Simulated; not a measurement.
**ScB (singlet): one geometry, many settings at distance Sc1–B2 = 2.017 Å**

Aim: run ScB (singlet) at one geometry under a spread of methods and options, and see what each costs and gives.

The runs use an electronic-structure code, Gaussian basis; the settings change from run to run.

53 further runs of the same task are left out: 33 for a known fault of the program, 20 that didn't finish. Runs told in other sessions of the task aren't counted.

## 1. The geometry

The geometry derives from a PBE0/def2-TZVP stationary point (not a proven minimum). One bond is set to the value named and the two fragments are kept rigid.

2 atoms, charge 0, spin multiplicity 1.

Atoms are counted from 1 here; the program's logs count them from 0.

Bond lengths: Sc1–B2 2.017 Å.

## 2. MP2 on RHF/6-31G

in.yaml reads:

```yaml
crystal:
  periodic: [false, false, false]
  atoms:
    - {symbol: Sc, position_ang: [0.000000, 0.000000, 0.000000]}
    - {symbol: B, position_ang: [0.000000, 0.000000, 2.017000]}
basis:
  gaussian: {orbitals: 6-31G}
magnetization: {spin_polarized: false}
correlation: {method: mp2, electrons: outside_noble_gas}
```

The run is started by

```sh
> dft run in.yaml --threads 1 --pin off --events-out ev --progress --plain --max-ram 2393MiB
```

What it wrote (excerpt; [...] marks lines left out):

```text
Functional definition: HF
  name "HF"
  cite "Fock, Z. Phys. 61, 126 (1930) doi:10.1007/BF01340294"
  parent pbe
[...]
526 factors; integrals over basis functions are off by at most 1.9e-4 eV
[...]
mean field -21336.69152329 eV, -784.1089509521 hartree, gradient 1.5e-8 eV, S^2 0.000000; 21 other end points of the search recorded, 0 dependent functions left out; unrestricted orbitals would lower it
[...]
unrestricted determinant -21338.53795007 eV, -784.1768058846 hartree, S^2 1.9566
10 core orbitals not correlated: weight in the atoms' cores, before any rotation towards them, 0.999 or more for the frozen orbitals, at most 0.001 for the correlated occupied ones
reference -21336.69152329 eV, -784.1089509521 hartree; 3, 3 occupied and 25, 25 virtual orbitals, 526 factors
second order -2.43261609 eV of doubles, -0.00000000 eV of singles
Total energy: -21339.12413939 eV, -784.1983479446 hartree
```

Wall time 2.6 s (1 thread of Arm Neoverse V1, shared host).

## 3. HF/STO-3G

in.yaml reads:

```yaml
crystal:
  periodic: [false, false, false]
  atoms:
    - {symbol: Sc, position_ang: [0.000000, 0.000000, 0.000000]}
    - {symbol: B, position_ang: [0.000000, 0.000000, 2.017000]}
basis:
  gaussian: {orbitals: STO-3G}
magnetization: {spin_polarized: true, initial_magnetization: 0}
hamiltonian: {xc: hf}
output: {orbitals: {seedname: orbitals}}
```

The command is unchanged.

What it wrote (excerpt; [...] marks lines left out):

```text
Functional definition: HF
  name "HF"
  cite "Fock, Z. Phys. 61, 126 (1930) doi:10.1007/BF01340294"
  parent pbe
[...]
283 factors; integrals over basis functions are off by at most 2.0e-4 eV
[...]
mean field -21122.91960527 eV, -776.2529778646 hartree, gradient 1.8e-6 eV, S^2 1.113473; 15 other end points of the search recorded, 0 dependent functions left out
reference -21122.91960527 eV, -776.2529778646 hartree; 13, 13 occupied and 10, 10 virtual orbitals, 283 factors
Total energy: -21122.91960527 eV, -776.2529778646 hartree
```

Wall time 0.81 s (1 thread of Arm Neoverse V1, shared host).

From the report: ⟨S²⟩ of the determinant 1.113 (pure singlet: 0.00). The determinant of HF (⟨S²⟩ 1.11) is far from a pure spin state, so its energy mixes those of several spin states; that is harmless only where they are near-degenerate.

## 4. CCSDT/def2-SVP

in.yaml reads:

```yaml
crystal:
  periodic: [false, false, false]
  atoms:
    - {symbol: Sc, position_ang: [0.000000, 0.000000, 0.000000]}
    - {symbol: B, position_ang: [0.000000, 0.000000, 2.017000]}
basis:
  gaussian: {orbitals: def2-SVP}
magnetization: {spin_polarized: false}
hamiltonian: {xc: {name: B3LYP}}
correlation: {method: ccsdt, electrons: outside_noble_gas}
accuracy: high
scf: {lower_state_search: off}
```

The command is unchanged.

What it wrote (excerpt; [...] marks lines left out):

```text
Functional definition: B3LYP
  name "B3LYP"
  cite "Stephens, Devlin, Chabalowski & Frisch, J. Phys. Chem. 98, 11623 (1994) doi:10.1021/j100096a001"
  cite "Becke, Phys. Rev. A 38, 3098 (1988) doi:10.1103/PhysRevA.38.3098"
  cite "Lee, Yang & Parr, Phys. Rev. B 37, 785 (1988) doi:10.1103/PhysRevB.37.785"
  cite "Vosko, Wilk & Nusair, Can. J. Phys. 58, 1200 (1980) doi:10.1139/p80-159"
[...]
942 factors; integrals over basis functions are off by at most 3.5e-9 eV
[...]
mean field -21366.13184011 eV, -785.1908626398 hartree, gradient 2.1e-8 eV, S^2 0.000000; 0 other end points of the search recorded, 0 dependent functions left out
10 core orbitals not correlated: weight in the atoms' cores, before any rotation towards them, 0.999 or more for the frozen orbitals, at most 0.001 for the correlated occupied ones
reference -21334.32562088 eV, -784.0220056419 hartree; 3, 3 occupied and 32, 32 virtual orbitals, 942 factors
second order -4.75934504 eV of doubles, -0.43654337 eV of singles
cycle   1  -4.41897407 eV  change    7.1e-1 eV  update   2.1e-1
[...]
cycle  79  -5.78477521 eV  change   3.4e-10 eV  update  5.8e-10
WARN: these amplitudes may be one of several solutions (largest doubles amplitude 0.60, level shift 0.00 eV)
Total energy: -21340.11039608 eV, -784.2345922097 hartree
Checks for a lower state left out: stability, starts, cluster_reference, orbital_swaps, neighbouring_geometries, increment
```

It took 13 s on 1 thread of Arm Neoverse V1, shared host.

From the report: correlation -5.7848 eV; T1 0.070; largest double amplitude 0.60. The orbitals are Kohn-Sham ones, so correlation energy and T1 don't compare with those on Hartree-Fock orbitals. The report flags that the cluster equations may have other roots.

## 5. CCSD on RHF/def2-SVP

in.yaml, as its differences from that of step 4:

```diff
@@ -8,5 +8,3 @@
 magnetization: {spin_polarized: false}
-hamiltonian: {xc: {name: B3LYP}}
-correlation: {method: ccsdt, electrons: outside_noble_gas}
-accuracy: high
+correlation: {method: ccsd, electrons: all, diis_vectors: 1}
 scf: {lower_state_search: off}
```

The command is unchanged.

What it wrote (excerpt; [...] marks lines left out):

```text
Functional definition: HF
  name "HF"
  cite "Fock, Z. Phys. 61, 126 (1930) doi:10.1007/BF01340294"
  parent pbe
[...]
492 factors; integrals over basis functions are off by at most 1.0e-3 eV
[...]
mean field -21334.88525754 eV, -784.0425719099 hartree, gradient 2.8e-6 eV, S^2 0.000000; 0 other end points of the search recorded, 0 dependent functions left out
reference -21334.88525754 eV, -784.0425719099 hartree; 13, 13 occupied and 32, 32 virtual orbitals, 492 factors
second order -8.06021103 eV of doubles, -0.00000000 eV of singles
cycle   1  -8.32540306 eV  change   -2.7e-1 eV  update   1.6e-1
[...]
cycle  62  -8.91772525 eV  change   -1.1e-5 eV  update   9.1e-6
Total energy: -21343.80298278 eV, -784.3702922681 hartree
Checks for a lower state left out: stability, starts, cluster_reference, orbital_swaps, neighbouring_geometries, increment
```

It took 1.7 s on 1 thread of Arm Neoverse V1, shared host.

From the report: correlation -8.9177 eV; T1 0.052; largest double amplitude 0.26.

## 6. CCSD(T) on UHF/def2-SVPD

in.yaml reads:

```yaml
crystal:
  periodic: [false, false, false]
  atoms:
    - {symbol: Sc, position_ang: [0.000000, 0.000000, 0.000000]}
    - {symbol: B, position_ang: [0.000000, 0.000000, 2.017000]}
basis:
  gaussian: {orbitals: def2-SVPD}
magnetization: {spin_polarized: true, initial_magnetization: 0}
correlation: {method: ccsd_t, electrons: valence}
```

Same command.

What it wrote (excerpt; [...] marks lines left out):

```text
Functional definition: HF
  name "HF"
  cite "Fock, Z. Phys. 61, 126 (1930) doi:10.1007/BF01340294"
  parent pbe
[...]
569 factors; integrals over basis functions are off by at most 9.5e-4 eV
[...]
mean field -21337.61810387 eV, -784.1430021602 hartree, gradient 2.1e-6 eV, S^2 2.148832; 44 other end points of the search recorded, 0 dependent functions left out
determinant -21337.61810387 eV, -784.1430021602 hartree, with singles and doubles -21344.68487579 eV, -784.4027012381 hartree
determinant -21337.24030781 eV, -784.1291184111 hartree, with singles and doubles -21344.39499831 eV, -784.3920484374 hartree
determinant -21337.13201345 eV, -784.1251386667 hartree, with singles and doubles -21344.55445948 eV, -784.3979085272 hartree
determinant -21337.03039641 eV, -784.1214043095 hartree, with singles and doubles -21343.67659299 eV, -784.3656475289 hartree
[...]
determinant -21336.97710595 eV, -784.1194459210 hartree, with singles and doubles -21344.57751935 eV, -784.3987559619 hartree
determinant -21336.40145600 eV, -784.0982911755 hartree, with singles and doubles -21344.48089570 eV, -784.3952051080 hartree
determinant -21335.92873987 eV, -784.0809191784 hartree, with singles and doubles -21344.37912449 eV, -784.3914650852 hartree
6 core orbitals not correlated: weight in the atoms' cores, before any rotation towards them, 1.000 or more for the frozen orbitals, at most 0.000 for the correlated occupied ones
reference -21337.61810387 eV, -784.1430021602 hartree; 7, 7 occupied and 41, 41 virtual orbitals, 569 factors
second order -5.78256574 eV of doubles, -0.00000000 eV of singles
cycle   1  -7.09100580 eV  change    2.2e-6 eV  update   2.9e-6
perturbative correction -0.31787943 eV, -0.0116818535 hartree
WARN: the results are in doubt because among natural orbitals full CI differs from the method by +0.399 eV
Total energy: -21345.02698909 eV, -784.4152736702 hartree
In doubt: among natural orbitals full CI differs from the method by +0.399 eV
```

It took 63 s on 1 thread of Arm Neoverse V1, shared host.

From the report: ⟨S²⟩ of the determinant 2.149 (pure singlet: 0.00); correlation -7.4089 eV; T1 0.054; largest double amplitude 0.06. The determinant of CCSD(T) (⟨S²⟩ 2.15) is far from a pure spin state, so its energy mixes those of several spin states; high orders of coupled cluster remove much of that, low ones don't. Mind the lines of doubt at the end of the log.

## 7. All runs side by side

Where basis and cores are those of an earlier FCI/def2-SVP run (-21340.3260 eV), and the records show the same count of frozen orbitals and kind of state, the miss against it is given; a blank cell means that this couldn't be shown. † marks a result that the program doubts.

```tsv
level	correlated	functions	energy (eV)	from FCI (meV)	time
MP2 on RHF/6-31G	outside noble gas	38	-21339.1241		2.6 s
HF/STO-3G		23	-21122.9196		0.81 s
CCSDT/def2-SVP (on B3LYP orbitals) †	outside noble gas	45	-21340.1104	215.6	13 s
CCSD on RHF/def2-SVP	all	45	-21343.8030		1.7 s
CCSD(T) on UHF/def2-SVPD †	valence	54	-21345.0270		63 s
```

## 8. Outcome

| quantity | value |
| --- | --- |
| runs | 5 |
| quickest | HF/STO-3G, 0.81 s |
| slowest | CCSD(T) on UHF/def2-SVPD †, 63 s |

What this shows: Total energies in different bases, with other cores or another treatment of relativity can't be set against each other. CCSD(T) on UHF/def2-SVPD † took 78 times as long as HF/STO-3G; the jobs differ in more than the method. Cores frozen from Kohn-Sham orbitals shift the total energy.
